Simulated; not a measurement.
**Cu(AsH3)(OMe) (CH₆AsCuO): one molecule under many settings**

Aim: run Cu(AsH3)(OMe) (CH₆AsCuO) under a spread of inputs, and see what each costs and gives.

The runs use an electronic-structure code, Gaussian basis; the settings change from run to run.

## Step 1: The molecule

An earlier r2SCAN-D4/def2-SVP relaxation fixed the geometry.

10 atoms, charge 0, spin multiplicity 1.

Atoms are counted from 1 here; the program's logs count them from 0.

Bond lengths: Cu1–As2 2.215 Å, Cu1–O6 1.768 Å, As2–H3 1.513 Å, As2–H4 1.514 Å, As2–H5 1.514 Å, O6–C7 1.381 Å, C7–H8 1.116 Å, C7–H9 1.113 Å, C7–H10 1.116 Å. Angles: As2–Cu1–O6 176.9°, Cu1–As2–H3 119.7°, Cu1–As2–H4 121.2°, Cu1–As2–H5 120.4°, H3–As2–H4 96.8°, H3–As2–H5 96.4°, H4–As2–H5 96.7°, Cu1–O6–C7 129.3°, O6–C7–H8 114.0°, O6–C7–H9 110.6°, O6–C7–H10 114.1°, H8–C7–H9 105.8°, H8–C7–H10 105.9°, H9–C7–H10 105.8°.

## Step 2: CAM-B3LYP/cc-pVDZ

Set apart from the defaults: the search for lower states set to full.

The input, in.yaml:

```yaml
crystal:
  periodic: [false, false, false]
  atoms:
    - {symbol: Cu, position_ang: [0.017532, -0.473698, 0.193927]}
    - {symbol: As, position_ang: [0.047248, -0.646590, 2.402329]}
    - {symbol: H, position_ang: [1.068951, 0.131961, 3.202723]}
    - {symbol: H, position_ang: [0.268952, -1.981779, 3.081190]}
    - {symbol: H, position_ang: [-1.158550, -0.231716, 3.218945]}
    - {symbol: O, position_ang: [-0.000012, -0.429818, -1.573884]}
    - {symbol: C, position_ang: [-0.049575, 0.659430, -2.421435]}
    - {symbol: H, position_ang: [-0.969628, 1.280651, -2.309770]}
    - {symbol: H, position_ang: [-0.034711, 0.329259, -3.483770]}
    - {symbol: H, position_ang: [0.809783, 1.362290, -2.310255]}
basis:
  gaussian: {orbitals: cc-pVDZ}
hamiltonian: {xc: {name: CAM-B3LYP}}
scf: {lower_state_search: full}
output: {forces: true}
```

Run with:

```console
> dft run in.yaml --threads 4 --pin off --events-out ev --progress --plain --max-ram 3916MiB
```

The log of the run (excerpt; [...] marks lines left out):

```text
Functional definition: CAM-B3LYP
  name "CAM-B3LYP"
  cite "Yanai, Tew & Handy, Chem. Phys. Lett. 393, 51 (2004) doi:10.1016/j.cplett.2004.06.011"
  cite "Iikura, Tsuneda, Yanai & Hirao, J. Chem. Phys. 115, 3540 (2001) doi:10.1063/1.1383587"
  cite "Becke, Phys. Rev. A 38, 3098 (1988) doi:10.1103/PhysRevA.38.3098"
  cite "Lee, Yang & Parr, Phys. Rev. B 37, 785 (1988) doi:10.1103/PhysRevB.37.785"
  cite "Vosko, Wilk & Nusair, Can. J. Phys. 58, 1200 (1980) doi:10.1139/p80-159"
[...]
  # Exact exchange under (alpha + beta erf(omega r))/r, Becke's under what is left of 1/r.
[...]
1305 factors; integrals over basis functions are off by at most 1.3e-3 eV
362 factors; integrals over basis functions are off by at most 2.4e-5 eV
[...]
mean field -108669.22600459 eV, -3993.5203970218 hartree, gradient 4.8e-5 eV, S^2 0.000000; 2 other end points of the search recorded, 0 dependent functions left out
[...]
reference -108669.22613846 eV, -3993.5204019412 hartree; 41, 41 occupied and 87, 87 virtual orbitals, 1305 factors
Total energy: -108669.22613846 eV, -3993.5204019412 hartree
Atom 0 at     0.017532    -0.473698     0.193927 Å, force    -0.006215     0.000710    -0.387919 eV/Å
Atom 1 at     0.047248    -0.646590     2.402329 Å, force     0.002663    -0.043414     0.792225 eV/Å
Atom 2 at     1.068951     0.131961     3.202723 Å, force    -0.004966    -0.012370    -0.081005 eV/Å
Atom 3 at     0.268952    -1.981779     3.081190 Å, force    -0.002913     0.026356    -0.087930 eV/Å
Atom 4 at    -1.158550    -0.231716     3.218945 Å, force     0.013872    -0.010427    -0.091459 eV/Å
Atom 5 at    -0.000012    -0.429818    -1.573884 Å, force     0.007646    -0.169366     0.090053 eV/Å
Atom 6 at    -0.049575     0.659430    -2.421435 Å, force    -0.019847     0.425741    -0.381102 eV/Å
Atom 7 at    -0.969628     1.280651    -2.309770 Å, force     0.067849    -0.097247     0.023351 eV/Å
Atom 8 at    -0.034711     0.329259    -3.483770 Å, force     0.000607    -0.016513     0.100749 eV/Å
Atom 9 at     0.809783     1.362290    -2.310255 Å, force    -0.058695    -0.103469     0.023036 eV/Å
Dipole moment:     0.012566     0.014536     1.281129 e Å
```

Wall time 13 s (4 threads of Arm Neoverse N1, shared host); peak memory 0.58 GiB.

Largest force 0.793 eV/Å, dipole 6.15 D.

## Step 3: SPW92/STO-3G

Changes to in.yaml since step 2:

```diff
@@ -14,5 +14,5 @@
 basis:
-  gaussian: {orbitals: cc-pVDZ}
-hamiltonian: {xc: {name: CAM-B3LYP}}
-scf: {lower_state_search: full}
+  gaussian: {orbitals: STO-3G}
+hamiltonian: {xc: {name: SPW92}}
+scf: {omitted_lower_state_checks: [starts]}
 output: {forces: true}
```

The command is unchanged.

The log of the run (excerpt; [...] marks lines left out):

```text
Functional definition: SPW92
  name "SPW92"
  cite "Dirac, Proc. Camb. Phil. Soc. 26, 376 (1930) doi:10.1017/S0305004100016108"
  cite "Slater, Phys. Rev. 81, 385 (1951) doi:10.1103/PhysRev.81.385"
  cite "Perdew & Wang, Phys. Rev. B 45, 13244 (1992) doi:10.1103/PhysRevB.45.13244"
[...]
569 factors; integrals over basis functions are off by at most 6.7e-4 eV
[...]
mean field -107217.35095263 eV, -3940.1649729786 hartree, gradient 1.7e-6 eV, S^2 0.000000; 0 other end points of the search recorded, 0 dependent functions left out
[...]
reference -107217.35097912 eV, -3940.1649739518 hartree; 41, 41 occupied and 11, 11 virtual orbitals, 569 factors
Total energy: -107217.35097912 eV, -3940.1649739518 hartree
Atom 0 at     0.017532    -0.473698     0.193927 Å, force    -0.041215    -0.221326    -4.568832 eV/Å
Atom 1 at     0.047248    -0.646590     2.402329 Å, force    -0.017836     0.223998    -1.667952 eV/Å
Atom 2 at     1.068951     0.131961     3.202723 Å, force    -0.378548    -0.325234    -0.255409 eV/Å
Atom 3 at     0.268952    -1.981779     3.081190 Å, force    -0.085903     0.533854    -0.255617 eV/Å
Atom 4 at    -1.158550    -0.231716     3.218945 Å, force     0.461482    -0.194308    -0.297419 eV/Å
Atom 5 at    -0.000012    -0.429818    -1.573884 Å, force     0.133209    -1.908804     8.699428 eV/Å
Atom 6 at    -0.049575     0.659430    -2.421435 Å, force    -0.093273     2.489956    -1.921648 eV/Å
Atom 7 at    -0.969628     1.280651    -2.309770 Å, force     0.009432    -0.151005     0.163323 eV/Å
Atom 8 at    -0.034711     0.329259    -3.483770 Å, force     0.012402    -0.300165    -0.051145 eV/Å
Atom 9 at     0.809783     1.362290    -2.310255 Å, force     0.000250    -0.146967     0.155271 eV/Å
Dipole moment:     0.004315     0.158823     0.541781 e Å
Checks for a lower state left out: starts
```

Run time: 3.9 s. Hardware: 4 threads of Arm Neoverse N1, shared host.

Largest force 8.907 eV/Å, dipole 2.71 D.

## Step 4: CAM-B3LYP/def2-SVPD

Options: atoms shaken by 0.08 Å, D3(BJ) dispersion.

The input, in.yaml:

```yaml
crystal:
  periodic: [false, false, false]
  atoms:
    - {symbol: Cu, position_ang: [0.030354, -0.607072, 0.068120]}
    - {symbol: As, position_ang: [-0.026525, -0.624816, 2.401126]}
    - {symbol: H, position_ang: [0.996080, 0.032170, 3.299065]}
    - {symbol: H, position_ang: [0.203944, -1.912214, 3.135512]}
    - {symbol: H, position_ang: [-1.107618, -0.366193, 3.131345]}
    - {symbol: O, position_ang: [-0.014316, -0.590326, -1.538261]}
    - {symbol: C, position_ang: [-0.062974, 0.724940, -2.417949]}
    - {symbol: H, position_ang: [-1.115853, 1.184181, -2.316997]}
    - {symbol: H, position_ang: [0.060394, 0.412748, -3.452944]}
    - {symbol: H, position_ang: [0.800467, 1.356722, -2.275639]}
basis:
  gaussian: {orbitals: def2-SVPD}
hamiltonian: {xc: {name: CAM-B3LYP}, dispersion: d3bj}
output: {forces: true}
```

Launched as before.

The log of the run (excerpt; [...] marks lines left out):

```text
Functional definition: CAM-B3LYP
  name "CAM-B3LYP"
  cite "Yanai, Tew & Handy, Chem. Phys. Lett. 393, 51 (2004) doi:10.1016/j.cplett.2004.06.011"
  cite "Iikura, Tsuneda, Yanai & Hirao, J. Chem. Phys. 115, 3540 (2001) doi:10.1063/1.1383587"
  cite "Becke, Phys. Rev. A 38, 3098 (1988) doi:10.1103/PhysRevA.38.3098"
  cite "Lee, Yang & Parr, Phys. Rev. B 37, 785 (1988) doi:10.1103/PhysRevB.37.785"
  cite "Vosko, Wilk & Nusair, Can. J. Phys. 58, 1200 (1980) doi:10.1139/p80-159"
[...]
  # Exact exchange under (alpha + beta erf(omega r))/r, Becke's under what is left of 1/r.
[...]
1624 factors; integrals over basis functions are off by at most 1.2e-3 eV
489 factors; integrals over basis functions are off by at most 3.0e-5 eV
[...]
Atom 0 at     0.030354    -0.607072     0.068120 Å, force     0.100292     0.115696     6.193798 eV/Å
Atom 1 at    -0.026525    -0.624816     2.401126 Å, force     4.411903    -1.405210    -2.657649 eV/Å
Atom 2 at     0.996080     0.032170     3.299065 Å, force    -0.067622     0.373898    -0.236813 eV/Å
Atom 3 at     0.203944    -1.912214     3.135512 Å, force     0.044849    -0.493858    -0.229552 eV/Å
Atom 4 at    -1.107618    -0.366193     3.131345 Å, force    -4.354859     1.394025     2.696450 eV/Å
Atom 5 at    -0.014316    -0.590326    -1.538261 Å, force    -0.101757     3.305479    -7.773243 eV/Å
Atom 6 at    -0.062974     0.724940    -2.417949 Å, force    -1.689354    -3.183284     1.377566 eV/Å
Atom 7 at    -1.115853     1.184181    -2.316997 Å, force     1.760729    -0.281019     0.095499 eV/Å
Atom 8 at     0.060394     0.412748    -3.452944 Å, force    -0.268646    -0.469228    -0.353821 eV/Å
Atom 9 at     0.800467     1.356722    -2.275639 Å, force     0.164465     0.643501     0.887766 eV/Å
Dipole moment:    -0.020908     0.201518     1.101974 e Å
```

Run time: 8 s. Hardware: 4 threads of Arm Neoverse N1, shared host; peak memory 0.6 GiB.

Largest force 8.447 eV/Å, dipole 5.38 D.

## Step 5: wPBEh/def2-mTZVP

Set apart from the defaults: unrestricted orbitals, finite nuclei.

The input, in.yaml:

```yaml
crystal:
  periodic: [false, false, false]
  atoms:
    - {symbol: Cu, position_ang: [0.017532, -0.473698, 0.193927]}
    - {symbol: As, position_ang: [0.047248, -0.646590, 2.402329]}
    - {symbol: H, position_ang: [1.068951, 0.131961, 3.202723]}
    - {symbol: H, position_ang: [0.268952, -1.981779, 3.081190]}
    - {symbol: H, position_ang: [-1.158550, -0.231716, 3.218945]}
    - {symbol: O, position_ang: [-0.000012, -0.429818, -1.573884]}
    - {symbol: C, position_ang: [-0.049575, 0.659430, -2.421435]}
    - {symbol: H, position_ang: [-0.969628, 1.280651, -2.309770]}
    - {symbol: H, position_ang: [-0.034711, 0.329259, -3.483770]}
    - {symbol: H, position_ang: [0.809783, 1.362290, -2.310255]}
basis:
  gaussian: {orbitals: def2-mTZVP, nuclear_model: gaussian}
magnetization: {spin_polarized: true, initial_magnetization: 0}
hamiltonian: {xc: {name: wPBEh}}
scf: {omitted_lower_state_checks: [starts]}
output: {forces: true}
```

Same command.

The log of the run (excerpt; [...] marks lines left out):

```text
Functional definition: wPBEh
  name "wPBEh"
  cite "Heyd, Scuseria & Ernzerhof, J. Chem. Phys. 118, 8207 (2003) doi:10.1063/1.1564060"
  cite "Krukau, Vydrov, Izmaylov & Scuseria, J. Chem. Phys. 125, 224106 (2006) doi:10.1063/1.2404663"
  cite "Heyd & Scuseria, J. Chem. Phys. 120, 7274 (2004) doi:10.1063/1.1668634"
  cite "Ernzerhof & Perdew, J. Chem. Phys. 109, 3313 (1998) doi:10.1063/1.476928"
  cite "Perdew, Burke & Ernzerhof, Phys. Rev. Lett. 77, 3865 (1996) doi:10.1103/PhysRevLett.77.3865"
  parent pbe
[...]
1348 factors; integrals over basis functions are off by at most 1.1e-3 eV
135 factors; integrals over basis functions are off by at most 4.2e-7 eV
[...]
mean field -108646.94370221 eV, -3992.7015375127 hartree, gradient 8.3e-5 eV, S^2 0.000000; 0 other end points of the search recorded, 0 dependent functions left out
[...]
Atom 1 at     0.047248    -0.646590     2.402329 Å, force     0.002612    -0.038899     0.602990 eV/Å
Atom 2 at     1.068951     0.131961     3.202723 Å, force    -0.010319    -0.015059    -0.043360 eV/Å
Atom 3 at     0.268952    -1.981779     3.081190 Å, force    -0.002603     0.023854    -0.046493 eV/Å
Atom 4 at    -1.158550    -0.231716     3.218945 Å, force     0.017958    -0.011003    -0.050691 eV/Å
Atom 5 at    -0.000012    -0.429818    -1.573884 Å, force     0.000271    -0.079716    -0.330034 eV/Å
Atom 6 at    -0.049575     0.659430    -2.421435 Å, force    -0.021175     0.472415    -0.340232 eV/Å
Atom 7 at    -0.969628     1.280651    -2.309770 Å, force     0.265305    -0.218467     0.002193 eV/Å
Atom 8 at    -0.034711     0.329259    -3.483770 Å, force    -0.001917     0.045234     0.327331 eV/Å
Atom 9 at     0.809783     1.362290    -2.310255 Å, force    -0.244228    -0.242169     0.001533 eV/Å
Dipole moment:     0.013718     0.002764     1.328124 e Å
Checks for a lower state left out: starts
```

It took 8 s on 4 threads of Arm Neoverse N1, shared host.

Largest force 0.604 eV/Å, dipole 6.38 D, ⟨S²⟩ 0.000.

## Step 6: All runs side by side

| level | charge | multiplicity | geometry | functions | energy (eV) | time |
| --- | --- | --- | --- | --- | --- | --- |
| CAM-B3LYP/cc-pVDZ | 0 | 1 | relaxed | 128 | -108669.226 | 13 s |
| SPW92/STO-3G | 0 | 1 | relaxed | 52 | -107217.351 | 3.9 s |
| CAM-B3LYP/def2-SVPD | 0 | 1 | shaken | 163 | -108651.562 | 8 s |
| wPBEh/def2-mTZVP | 0 | 1 | relaxed | 130 | -108646.944 | 8 s |

## Step 7: Summary of results

| quantity | value |
| --- | --- |
| runs | 4 |
| quickest | SPW92/STO-3G, 3.9 s |
| slowest | CAM-B3LYP/cc-pVDZ, 13 s |
| spread of total energies, same state and geometry | 1451.9 eV |
| dipole, same state and geometry | 2.71 to 6.38 D |

**Reading.** CAM-B3LYP/cc-pVDZ took 3 times as long as SPW92/STO-3G. The jobs differ in tasks and options as well as level. The totals spread over 1452 eV; they can't be compared across methods or bases. At the r2SCAN-D4/def2-SVP geometry and in the same state, the sound runs without point charges leave forces up to 8.91 eV/Å (SPW92/STO-3G). At that geometry and state the dipole changes by 135 % between the lowest and highest value.
